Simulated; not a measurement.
# Li2ZnO2: further runs on a relaxed guess, part 2 of 3

This session takes a relaxed cell of Li2ZnO2 and sets out to get the carriers' masses and see how the gap depends on the level of theory.

unnamed code; DFT PBE, scalar-relativistic, plane waves, PAW. The steps go on from the part before.

## (6) Band edges anywhere in the zone (r2SCAN)

The input, input.yaml:

```yaml
crystal:
  lattice:
    - [3.1597202814, 0.0, 0.0]
    - [-1.5798601407, 2.7363980325, 0.0]
    - [0.0, 0.0, 5.1779434802]
  atoms:
    - { symbol: Li, position: [0.6666666667, 0.3333333333, 0.6404971228] }
    - { symbol: Li, position: [0.3333333333, 0.6666666667, 0.3595028772] }
    - { symbol: Zn, position: [0.0, 0.0, 0.0] }
    - { symbol: O, position: [0.6666666667, 0.3333333333, 0.2406659449] }
    - { symbol: O, position: [0.3333333333, 0.6666666667, 0.7593340551] }
basis:
  ecutwfc: 500
kpoints:
  mp_grid: { grid: [12, 12, 6] }
  band_path: { path: [VBM, CBM], npoints: 2 }
hamiltonian:
  xc: r2scan
scf:
  occupations: { method: gaussian, width: 0.02 }
output:
  forces: false
  stress: false
  eigenvalues: true
checkpoint:
  read: start.run
  write: ck
  compress: false
  write_wavefunctions: false
  write_every: 100000
```

Command:

```bash
$ dft run input.yaml --threads 1 --pin off --max-ram 2560MiB --backend cpu --events-out ev --progress --plain --runs-dir out
```

What it wrote, cut to the lines that bear on the results:

```text
Warning: RAYON_NUM_THREADS=1 ignored (pool sized by the plan → 1); use --threads N
[...]
Pseudopotentials: kind: paw
Pseudopotential: Li, paw, valence charge 3, recommended cutoff 500 eV (meta_gga), Li.paw
Pseudopotential: Zn, paw, valence charge 12, recommended cutoff 500 eV (meta_gga), Zn.paw
Pseudopotential: O, paw, valence charge 6, recommended cutoff 500 eV (meta_gga), O.paw
Functional definition: r2SCAN
[...]
Crystal: 5 atoms, lattice volume = 44.770 Å³
[...]
NSCF: frozen V_eff on 8 k-points
NSCF: frozen V_eff on 8 k-points
NSCF: frozen V_eff on 4 k-points
NSCF: frozen V_eff on 3 k-points
SCF converged after 2 iterations
Free energy (F): -4876.903827 eV
[...]
E sigma→0 (E₀):  -4876.903827 eV
Fermi energy:    7.187050 eV
[...]
--- Band table (eV; the first three rows and the last of 100) ---
  k-point 0: bands = ["-38.8498", "-38.7025", "-12.2304", "-11.5149", "0.0305", "0.5655", "0.5655", "1.0872", "1.0872", "1.9852", "4.8288", "4.8288", "4.9896", "5.2228", "5.2228", "8.9554", "13.3932", "15.5128", "18.8261", "18.8261"]
[...]
```

Run time: 5.2 s. Hardware: 1 thread of Intel Xeon 6975P-C (Granite Rapids), shared host; peak memory 0.49 GiB.

## (7) Levels beside the edges (r2SCAN)

input.yaml: that of step 6 with these lines changed.

```diff
@@ -15,3 +15,2 @@
   mp_grid: { grid: [12, 12, 6] }
-  band_path: { path: [VBM, CBM], npoints: 2 }
 hamiltonian:
@@ -24,2 +23,35 @@
   eigenvalues: true
+  eigenstates:
+    kpoints:
+      - [0.0, 0.0, 0.5]
+      - [0.010057702, -0.005028851, 0.5]
+      - [-0.010057702, 0.005028851, 0.5]
+      - [0.0, 0.008710225, 0.5]
+      - [0.0, -0.008710225, 0.5]
+      - [0.0, 0.0, 0.516481906]
+      - [0.0, 0.0, 0.483518094]
+      - [0.007111869, 0.002603125, 0.5]
+      - [-0.007111869, -0.002603125, 0.5]
+      - [0.007111869, -0.003555935, 0.511654467]
+      - [-0.007111869, 0.003555935, 0.488345533]
+      - [0.0, 0.006159059, 0.511654467]
+      - [0.0, -0.006159059, 0.488345533]
+      - [0.005806817, 0.002125443, 0.509515833]
+      - [-0.005806817, -0.002125443, 0.490484167]
+      - [0.0, 0.0, 0.0]
+      - [0.010057702, -0.005028851, 0.0]
+      - [-0.010057702, 0.005028851, 0.0]
+      - [0.0, 0.008710225, 0.0]
+      - [0.0, -0.008710225, 0.0]
+      - [0.0, 0.0, 0.016481906]
+      - [0.0, 0.0, -0.016481906]
+      - [0.007111869, 0.002603125, 0.0]
+      - [-0.007111869, -0.002603125, 0.0]
+      - [0.007111869, -0.003555935, 0.011654467]
+      - [-0.007111869, 0.003555935, -0.011654467]
+      - [0.0, 0.006159059, 0.011654467]
+      - [0.0, -0.006159059, -0.011654467]
+      - [0.005806817, 0.002125443, 0.009515833]
+      - [-0.005806817, -0.002125443, -0.009515833]
+    e_range: [-5.036681, 5.036681]
 checkpoint:
```

Command:

```bash
$ dft run input.yaml --threads 1 --pin off --max-ram 2560MiB --backend cpu --events-out ev --progress --plain --runs-dir out
```

What it wrote, cut to the lines that bear on the results:

```text
[...]
NSCF: frozen V_eff on 30 k-points
SCF converged after 2 iterations
Free energy (F): -4876.903827 eV
[...]
E sigma→0 (E₀):  -4876.903827 eV
Fermi energy:    7.187050 eV
[...]
--- Band table (eV; the first three rows and the last of 100) ---
  k-point 0: bands = ["-38.8498", "-38.7025", "-12.2304", "-11.5149", "0.0305", "0.5655", "0.5655", "1.0872", "1.0872", "1.9852", "4.8288", "4.8288", "4.9896", "5.2228", "5.2228", "8.9554", "13.3932", "15.5128", "18.8261", "18.8261"]
[...]
```

Run time: 3.8 s. Hardware: 1 thread of Intel Xeon 6975P-C (Granite Rapids), shared host; peak memory 0.5 GiB.

The search puts the valence top at k = (0.000, 0.000, 0.500) and the conduction bottom at (0.000, 0.000, 0.000), 3.54 eV apart.

Curvature masses (electron masses; step 0.02 1/Å; n/a where the band is flat or the point is no extremum):

```tsv
carrier	band	x	y	z	[110]	[101]	[011]	[111]
hole	15	2.16	2.16	3.80	2.16	3.73	1.57	5.27
hole	14	0.55	0.55	3.80	0.55	0.88	1.29	0.66
electron	16	0.44	0.44	0.41	0.44	0.42	0.42	0.43
```

## (8) Level of theory: HSE06

The input, input.yaml:

```yaml
crystal:
  lattice:
    - [3.1597202814, 0.0, 0.0]
    - [-1.5798601407, 2.7363980325, 0.0]
    - [0.0, 0.0, 5.1779434802]
  atoms:
    - { symbol: Li, position: [0.6666666667, 0.3333333333, 0.6404971228] }
    - { symbol: Li, position: [0.3333333333, 0.6666666667, 0.3595028772] }
    - { symbol: Zn, position: [0.0, 0.0, 0.0] }
    - { symbol: O, position: [0.6666666667, 0.3333333333, 0.2406659449] }
    - { symbol: O, position: [0.3333333333, 0.6666666667, 0.7593340551] }
basis:
  ecutwfc: 420
kpoints:
  mp_grid: { grid: [6, 6, 4] }
  band_path:
    path:
      - [[0.0, 0.0, 0.0], [0.5, 0.0, 0.0], [0.33333333, 0.33333333, 0.0], [0.0, 0.0, 0.0], [0.0, 0.0, 0.5], [0.5, 0.0, 0.5], [0.33333333, 0.33333333, 0.5], [0.0, 0.0, 0.5]]
      - [[0.5, 0.0, 0.5], [0.5, 0.0, 0.0]]
      - [[0.33333333, 0.33333333, 0.5], [0.33333333, 0.33333333, 0.0]]
    npoints: 4
hamiltonian:
  xc: hse06
scf:
  occupations: { method: gaussian, width: 0.02 }
output:
  forces: true
  stress: true
  eigenvalues: true
  populations: true
  dos: { projected: true, de: 0.02 }
  bader: false
  write_density: true
  write_potential: true
  elf: true
  volumetric_format: npy
```

Command:

```bash
$ dft run input.yaml --threads 1 --pin off --max-ram 2560MiB --backend cpu --events-out ev --progress --plain --runs-dir out
```

What it wrote:

```text
Warning: output.stress: scf.convergence.dr2_threshold = 1e-7 eV (the SCF's general default) is looser than the 5e-10 eV advised for a printed stress (1e-10 eV for each atom of the cell: 5). What an SCF threshold leaves in a stress goes as its square root, and in the free energy as the threshold itself, and one threshold admits the most on a small cell: of the crystals measured, under no hybrid functional and no lock of the moments, on runs that ended without the residual-converged pass, on stresses that held no estimate of that error, the worst erred by over 100 MPa in a component at 1e-7 eV an atom and by under 5 at 1e-10. Set scf.convergence.dr2_threshold to 5e-10 eV or tighter. The threshold is an SCF's pass mark: one that does not reach it within its budget of iterations ends unconverged, or closes short of it on a stop that the run arms, and scf.convergence.dr2_threshold's page says what that costs each kind of run
Warning: output.stress: scf.exx.energy_threshold = 1e-6 eV is looser than the 5e-8 eV advised for a stress under a hybrid functional (1e-8 eV for each atom of the cell: 5). Every SCF of the exchange loop can meet its threshold on dr2 while the loop round them stops early: no threshold on dr2 bounds what that leaves in the stress. Set scf.exx.energy_threshold to 5e-8 eV or tighter. The threshold is the loop's pass mark: a loop that does not reach it within its budget of cycles ends unconverged, and scf.exx.energy_threshold's page has the law
Warning: RAYON_NUM_THREADS=1 ignored (pool sized by the plan → 1); use --threads N
[... 5 set-up lines as earlier in the session ...]
Functional definition: HSE06
  parameter a = 0.25
  parameter omega = 0.11/bohr
  exchange = pbe_x - a*pbe_x_sr(omega) + a*exact_x_sr(omega)
  correlation = pbe_c
Crystal: 5 atoms, lattice volume = 44.770 Å³
Basis set: ecut = 420 eV, 881 PW (Γ), exchange–correlation on 48×48×72 points (8 copies of the dense FFT grid, shifted against one another)
Bands: 20, of which v1, the nominal top of the filled ones, is band 15 counted from 1 (14 counted from 0)
[... 2 set-up lines as earlier in the session ...]
k-points: 24 of 144
[... 4 set-up lines as earlier in the session ...]
PAW frozen core: Zn, regenerated for the run's functional, and the local potential with it (the file was generated under x = pbe(κ = 0.804, μ = 0.2195149727645171), c = pbe(β = 0.06672455060314922))
PAW frozen core: O, regenerated for the run's functional, and the local potential with it (the file was generated under x = pbe(κ = 0.804, μ = 0.2195149727645171), c = pbe(β = 0.06672455060314922))
PAW one-centre angular grid: Li, 110 points (default); XC on 96 Gauss nodes
PAW one-centre angular grid: Zn, 590 points (default); XC on 64 Gauss nodes
PAW one-centre angular grid: O, 110 points (default); XC on 96 Gauss nodes
[... 2 set-up lines as earlier in the session ...]
Functional: x = pbe(κ = 0.804, μ = 0.2195149727645171), c = pbe(β = 0.06672455060314922), warm-up for x = pbe(κ = 0.804, μ = 0.2195149727645171) + 0.25 (exact − pbe) at short range (hse, ω = 0.20786987370883472 Å⁻¹), c = pbe(β = 0.06672455060314922); HSE06 as pw.x's `hse` composes it (authors' and Libxc's form: `xc: wpbeh`)
SCF iter   1: F=—  HF=-4866.476156 eV  |F-HF|=—  |Δ(HF+E_count)|=         —  Δρ=1.65e-3  dr2=5.77e-4  ethr=1.77e-3  ⟨swp⟩=2.1  Hψ=3275  notcnv=0
preconditioner: auto → none  [insulator: Δε(μ)=2.943 eV  Ē_g=14.013 eV  σ=0.020 eV  W_gap=1.00  n_scr=10 (ndim 8)  ℏωp=28.3 eV  f_vac=0.015  D(μ)=0.00/eV (n_scr^D=0)]
SCF iter   2: F=-4866.476099 eV  HF=-4866.476307 eV  |F-HF|=2.08e-4  |Δ(HF+E_count)|=   1.51e-4  Δρ=8.46e-4  dr2=2.28e-4  ethr=1.92e-6  ⟨swp⟩=4.8  Hψ=1516  notcnv=0  defer=8
SCF 1 stopped early in 2 iterations: F = -4866.476099 eV  dr2 = 2.28e-4
Initial density: handed on by an earlier stage of this run
Initial wavefunctions: those handed on with the density
Functional: x = pbe(κ = 0.804, μ = 0.2195149727645171) + 0.25 (exact − pbe) at short range (hse, ω = 0.20786987370883472 Å⁻¹), c = pbe(β = 0.06672455060314922); HSE06 as pw.x's `hse` composes it (authors' and Libxc's form: `xc: wpbeh`)
Exchange kernel: α = 0.2500, screened, ω = 0.2079 Å⁻¹, Wigner–Seitz truncation, v(0) = 1043.9518 eV·Å³, q-mesh 6×6×4, nearest image of the exchange supercell L = 18.96 Å, pair-density grid 15×15×25, without the augmentation charges, whose exchange is taken in its separable form by FFT convolution over the k-point mesh (sized by the pseudopotential files, 20×20×36 at the most), smooth part of the exact exchange by density-matrix convolution
Frozen-core exchange: fock
SCF iter   1: F=—  HF=-4866.274435 eV  |F-HF|=—  |Δ(HF+E_count)|=         —  Δρ=1.86e-2  dr2=8.25e-2  ethr=7.61e-6  ⟨swp⟩=5.7  Hψ=2193  notcnv=0
preconditioner: auto → none  [insulator: Δε(μ)=4.669 eV  Ē_g=16.813 eV  σ=0.020 eV  W_gap=1.00  n_scr=10 (ndim 8)  ℏωp=28.3 eV  f_vac=0.016  D(μ)=0.00/eV (n_scr^D=0)]
SCF iter   2: F=—  HF=-4866.248811 eV  |F-HF|=—  |Δ(HF+E_count)|=   2.56e-2  Δρ=4.74e-3  dr2=5.72e-3  ethr=7.61e-6  ⟨swp⟩=4.0  Hψ=1646  notcnv=0
SCF iter   3: F=—  HF=-4866.262866 eV  |F-HF|=—  |Δ(HF+E_count)|=   1.41e-2  Δρ=4.73e-3  dr2=4.72e-3  ethr=7.61e-6  ⟨swp⟩=4.0  Hψ=1505  notcnv=0
SCF iter   4: F=—  HF=-4866.261907 eV  |F-HF|=—  |Δ(HF+E_count)|=   9.58e-4  Δρ=1.47e-3  dr2=4.71e-4  ethr=7.61e-6  ⟨swp⟩=3.0  Hψ=980  notcnv=0
SCF iter   5: F=—  HF=-4866.262410 eV  |F-HF|=—  |Δ(HF+E_count)|=   5.02e-4  Δρ=5.32e-4  dr2=8.02e-5  ethr=1.38e-6  ⟨swp⟩=3.1  Hψ=937  notcnv=0  defer=1
iter 6 solved again at ethr=2.22e-8 eV; its pass at ethr=2.42e-7 eV (dr2=6.67e-6 eV) is discarded
SCF iter   6: F=-4866.262370 eV  HF=-4866.262377 eV  |F-HF|=7.33e-6  |Δ(HF+E_count)|=   3.23e-5  Δρ=1.42e-4  dr2=7.05e-6  ethr=2.22e-8  ⟨swp⟩=2.0  Hψ=2050  notcnv=0
SCF 2 stopped early in 6 iterations: F = -4866.262370 eV  dr2 = 7.05e-6
  Residual-converged pass: ⟨swp⟩=4.0  Hψ=1182  notcnv=0  max |occ|·‖R‖ = 6.1e-6 eV (tolerance 6.7e-6 eV)  dr2=7.11e-6  dr2_onsite=8.46e-7  max |Δocc| = 0.0e0
hybrid outer 1: dexx = +1.791e-2 eV, tail = 7.27e-5 eV
Exchange kernel: α = 0.2500, screened, ω = 0.2079 Å⁻¹, Wigner–Seitz truncation, v(0) = 1043.9518 eV·Å³, q-mesh 6×6×4, nearest image of the exchange supercell L = 18.96 Å, pair-density grid 15×15×25, without the augmentation charges, whose exchange is taken in its separable form by FFT convolution over the k-point mesh (sized by the pseudopotential files, 20×20×36 at the most), smooth part of the exact exchange by density-matrix convolution
Frozen-core exchange: fock
SCF iter   1: F=—  HF=-4866.261615 eV  |F-HF|=—  |Δ(HF+E_count)|=         —  Δρ=9.01e-5  dr2=2.78e-6  ethr=1.21e-6  ⟨swp⟩=3.7  Hψ=1057  notcnv=0
preconditioner: auto → none  [insulator: Δε(μ)=4.658 eV  Ē_g=16.677 eV  σ=0.020 eV  W_gap=1.00  n_scr=10 (ndim 8)  ℏωp=28.3 eV  f_vac=0.020  D(μ)=0.00/eV (n_scr^D=0)]
SCF iter   2: F=—  HF=-4866.261616 eV  |F-HF|=—  |Δ(HF+E_count)|=   5.96e-7  Δρ=2.52e-5  dr2=2.26e-7  ethr=7.73e-9  ⟨swp⟩=4.0  Hψ=1401  notcnv=0
SCF iter   3: F=—  HF=-4866.261617 eV  |F-HF|=—  |Δ(HF+E_count)|=   1.28e-6  Δρ=2.38e-5  dr2=1.51e-7  ethr=3.35e-10  ⟨swp⟩=4.1  Hψ=1482  notcnv=0
SCF iter   4: F=—  HF=-4866.261617 eV  |F-HF|=—  |Δ(HF+E_count)|=   8.05e-8  Δρ=7.64e-6  dr2=2.12e-8  ethr=3.35e-10  ⟨swp⟩=4.0  Hψ=1226  notcnv=0
SCF iter   5: F=—  HF=-4866.261617 eV  |F-HF|=—  |Δ(HF+E_count)|=   6.92e-9  Δρ=1.38e-6  dr2=2.25e-9  ethr=5.76e-11  ⟨swp⟩=3.3  Hψ=1199  notcnv=0
SCF iter   6: F=-4866.261617 eV  HF=-4866.261617 eV  |F-HF|=2.07e-9  |Δ(HF+E_count)|=   1.95e-8  Δρ=2.36e-6  dr2=1.31e-9  ethr=1.24e-12  ⟨swp⟩=4.4  Hψ=1565  notcnv=0
SCF 3 converged in 6 iterations: F = -4866.261617 eV  dr2 = 1.31e-9
  Residual-converged pass: ⟨swp⟩=2.0  Hψ=766  notcnv=0  max |occ|·‖R‖ = 6.4e-7 eV (tolerance 7.0e-7 eV)  dr2=1.31e-9  dr2_onsite=1.20e-9  max |Δocc| = 0.0e0
hybrid outer 2: dexx = +1.201e-6 eV, tail = 2.20e-8 eV, Δε = 3.62e-3 eV (about 7.79e-5 eV left of the loop's levels), ΔF = 9.21e-3 eV/Å (tail 1.61e-3)
Exchange kernel: α = 0.2500, screened, ω = 0.2079 Å⁻¹, Wigner–Seitz truncation, v(0) = 1043.9518 eV·Å³, q-mesh 6×6×4, nearest image of the exchange supercell L = 18.96 Å, pair-density grid 15×15×25, without the augmentation charges, whose exchange is taken in its separable form by FFT convolution over the k-point mesh (sized by the pseudopotential files, 20×20×36 at the most), smooth part of the exact exchange by density-matrix convolution
Frozen-core exchange: fock
SCF iter   1: F=—  HF=-4866.261617 eV  |F-HF|=—  |Δ(HF+E_count)|=         —  Δρ=1.03e-6  dr2=2.15e-10  ethr=3.66e-10  ⟨swp⟩=6.0  Hψ=1145  notcnv=0
preconditioner: auto → none  [insulator: Δε(μ)=4.659 eV  Ē_g=16.678 eV  σ=0.020 eV  W_gap=1.00  n_scr=10 (ndim 8)  ℏωp=28.3 eV  f_vac=0.020  D(μ)=0.00/eV (n_scr^D=0)]
SCF iter   2: F=-4866.261617 eV  HF=-4866.261617 eV  |F-HF|=1.27e-11  |Δ(HF+E_count)|=  4.06e-10  Δρ=5.20e-7  dr2=1.17e-10  ethr=1.00e-12  ⟨swp⟩=4.0  Hψ=1435  notcnv=0
SCF 4 converged in 2 iterations: F = -4866.261617 eV  dr2 = 1.17e-10
  Residual-converged pass: ⟨swp⟩=2.0  Hψ=600  notcnv=0  max |occ|·‖R‖ = 1.3e-6 eV (tolerance 1.3e-6 eV)  dr2=1.17e-10  dr2_onsite=1.44e-10  max |Δocc| = 0.0e0
hybrid outer 3: dexx = +4.660e-10 eV, tail = 5.27e-10 eV, Δε = 3.81e-5 eV (about 7.81e-6 eV left of the loop's levels), ΔF = 3.41e-5 eV/Å (tail 1.05e-4)
NSCF: frozen V_eff on 39 k-points
hybrid SCF converged: 3 outer / 14 inner (+2 warm-up), last move |dexx| = 4.66e-10 eV, tail = 5.27e-10 eV
Stability not checked: this state was not tested for a lower state beside it, because the functional holds exact exchange (a hybrid, or Hartree-Fock), whose exchange loop this test does not read (fock_operator; see scf.lower_state_search)
Free energy (F): -4866.261617 eV
Frozen-core exchange: fock
Harris-Foulkes:  -4866.261617 eV  (|F-HF|=1.27e-11)
Internal energy: -4866.261617 eV  (E = F + TS)
E sigma→0 (E₀):  -4866.261617 eV
Fermi energy:    6.874913 eV
--- Per-component energies (eV) ---
  E_band       = -194.240087
  E_kinetic    = 529.672645
  E_local      = -2637.377409  (includes V_loc(G=0)·N_el)
  E_nonlocal   = 652.694411
  E_hartree    = 1056.362582
  E_xc         = -245.511676
  E_vxc        = -214.925190  (∫ρ·V_xc dr)
  E_exx        = -103.910003  (= α·E_x^exact, valence–valence)
  E_paw        = -2153.431772  (= ΣΔE_a)
  E_vpaw       = -429.214048  (= ΣTr[D̂ρ^β])
  E_aug_tail   = 0.004545  (compensation charges beyond the density's cutoff)
  E_ewald      = -1965.352287
  E_core_change = 0.587347  (= ΣΔE_core)
  E_smearing   = -0.000000  (= −TS)
  E_closure    = 0.000000  (closes the sum)
  Σ components = -4866.261617   (vs F -4866.261617, Δ=0.00e0)
--- Forces (eV/Å), atoms counted from 1 ---
  atom   1  Li    -0.00000000    -0.00000000    -0.05663831
  atom   2  Li    -0.00000000     0.00000000     0.05663831
  atom   3  Zn     0.00000000     0.00000000     0.00000000
  atom   4  O     -0.00000000     0.00000000    -0.20516147
  atom   5  O      0.00000000    -0.00000000     0.20516147
  max |Σ_I F_I| component: 1.85e-17 eV/Å
--- Stress (GPa, compression-positive) ---
       -5.259891       0.000000      -0.000000
        0.000000      -5.259891       0.000000
       -0.000000       0.000000      -4.248637
  P = ⅓ Tr σ = -4.9228 GPa (-49.228 kbar)
--- Band table (eV; the first three rows and the last of 24) ---
  k-point 0: bands = ["-40.9487", "-40.7948", "-13.5842", "-12.8001", "-1.6868", "-1.4751", "-1.4751", "-1.0012", "-1.0012", "0.6222", "4.0672", "4.0672", "4.2422", "4.3282", "4.3282", "9.2043", "13.5881", "15.8954", "19.0419", "19.0419"]
  k-point 1: bands = ["-40.9484", "-40.7951", "-13.5426", "-12.8607", "-1.5830", "-1.4719", "-1.4719", "-1.0017", "-1.0017", "0.9220", "3.5044", "3.9423", "3.9423", "4.4594", "4.4594", "9.9028", "13.0693", "15.7463", "18.8980", "18.8980"]
  k-point 2: bands = ["-40.9481", "-40.7954", "-13.4925", "-12.9295", "-1.4855", "-1.4688", "-1.4688", "-1.0023", "-1.0023", "1.5341", "2.5248", "3.8618", "3.8618", "4.5454", "4.5454", "10.7642", "12.3704", "15.5406", "18.7770", "18.7770"]
  k-point 23: bands = ["-40.8533", "-40.8533", "-12.7719", "-12.7719", "-1.3731", "-1.3731", "-1.0871", "-1.0871", "-1.0793", "0.8839", "1.2900", "1.9549", "1.9549", "4.2118", "4.2118", "13.8516", "14.4542", "14.7969", "14.7969", "19.8751"]
--- Löwdin populations: 5 sites ---
  site symbol       q [e]
     0     Li      2.2881
     1     Li      2.2881
     2     Zn     10.5455
     3      O      7.2819
     4      O      7.2819
  spilling = 0.010481 (of n_electrons = 30.000000)
```

Wall time 3.7 min (1 thread of Intel Xeon 6975P-C (Granite Rapids), shared host); peak memory 1.4 GiB.

By site:

```tsv
atom	Löwdin electrons
Li1	2.29
Li2	2.29
Zn3	10.55
O4	7.28
O5	7.28
```

The Löwdin counts miss 0.31 of the 30 electrons, which the atomic orbitals do not span, so they are no charges.

bands.tsv at the labelled points (eV, zero at the valence-band top; the bands nearest the gap):

```tsv
point	band 12	band 13	band 14	band 15	band 16	band 17
Γ	-0.48	-0.30	-0.22	-0.22	4.66	9.04
M	-1.99	-1.96	-0.64	-0.22	8.78	9.32
K	-2.35	-2.35	-0.77	-0.77	8.53	10.11
Γ	-0.48	-0.30	-0.22	-0.22	4.66	9.04
A	-0.68	-0.68	0.00	0.00	6.22	7.83
L	-1.57	-1.40	-0.67	-0.65	7.30	8.42
H	-2.59	-2.59	-0.33	-0.33	9.31	9.91
A	-0.68	-0.68	0.00	0.00	6.22	7.83
L	-1.57	-1.40	-0.67	-0.65	7.30	8.42
M	-1.99	-1.96	-0.64	-0.22	8.78	9.32
H	-2.59	-2.59	-0.33	-0.33	9.31	9.91
K	-2.35	-2.35	-0.77	-0.77	8.53	10.11
```

Highest filled and lowest empty level along the path:

```
distance (1/Å)  highest filled (eV)  lowest empty (eV)
          0.00                -0.22               4.66
          1.15                -0.22               8.78
          1.81                -0.77               8.53
          3.14                -0.22               4.66
          3.74                 0.00               6.22
          4.89                -0.65               7.30
          5.55                -0.33               9.31
          6.88                 0.00               6.22
          7.33                -0.28               8.51
          7.79                -0.54               8.89
```

States per cell in windows of 1 eV, from dos.tsv and pdos.tsv (zero at the valence-band top):

```csv
from,to,total,Li 2s,Zn 4s,Zn 3d,O 2p
-6,-5,8.40,0.02,0.03,7.78,0.52
-5,-4,0.03,0.00,0.00,0.00,0.02
-4,-3,2.68,0.08,0.36,0.29,1.85
-3,-2,1.79,0.07,0.01,0.09,1.53
-2,-1,3.00,0.06,0.00,0.08,2.73
-1,0,4.50,0.05,0.00,0.30,4.03
0,1,0.00,0.00,0.00,0.00,0.00
1,2,0.00,0.00,0.00,0.00,0.00
2,3,0.00,0.00,0.00,0.00,0.00
3,4,0.00,0.00,0.00,0.00,0.00
4,5,0.00,0.00,0.00,0.00,0.00
5,6,0.12,0.03,0.03,0.00,0.02
6,7,0.41,0.09,0.14,0.00,0.10
7,8,0.80,0.12,0.28,0.00,0.15
8,9,1.37,0.28,0.47,0.00,0.20
9,10,1.28,0.36,0.22,0.00,0.12
```

Below -6 eV lie 10 or so more states.

Density in a lattice plane of the grid's cell (edges 3.16 and 5.18 Å, at 0.333 of the third edge), which holds Li and O.

Ten even steps from '0' (0.04 e/Å³) to '9' (7.68 e/Å³):
```
00000000000000
00000000000000
00000000000000
00000000000000
00000000000000
00000000244100
00000000598300
00000000376200
00000000011000
00000000000000
00000000000000
00000000000000
00000001222100
00000002466410
00000013688520
00000012577420
00000001243210
00000000111000
00000000000000
00000000000000
```
Columns run along the first of these edges and rows up along the second, over one cell in 14 and 20 even steps from the bottom left corner. Atoms in the plane (fractional): Li at (0.67, 0.64), O at (0.67, 0.24).

ELF in the same plane.

Ten even steps from ' ' (0.00) to '@' (0.97):
```
  ........                  
..............            ..
::--------::..          ..::
==++++++++==::          ..::
++********==..  ..::::    ::
==******++--..  ++%%%%--  ..
--++++++==::  ::%%@@@@**..  
..--====--..  ::##@@@@**..  
  ..::....      ::====..    
                            
          ..::--========--::
..        ::++####%%%%##**==
--      ..==##%%%%%%%%%%%%**
==..    ::++##%%##**##%%%%##
++..    ::**%%%%**====##%%##
==..  ..::++##%%##++++##%%##
::..    ..--**%%%%##%%%%##++
............==**########++--
  ........  ..--==++++==::..
  ........    ....::....    
```
Columns run along the first of these edges and rows up along the second, over one cell in 14 and 20 even steps from the bottom left corner. Atoms in the plane (fractional): Li at (0.67, 0.64), O at (0.67, 0.24).

Both are smooth fields of the valence electrons: close to the nuclei they are not physical.

Outside the cores ELF peaks at 0.84 in the shell around O, 0.6 Å from O.

(Continued in part 3 of 3.)
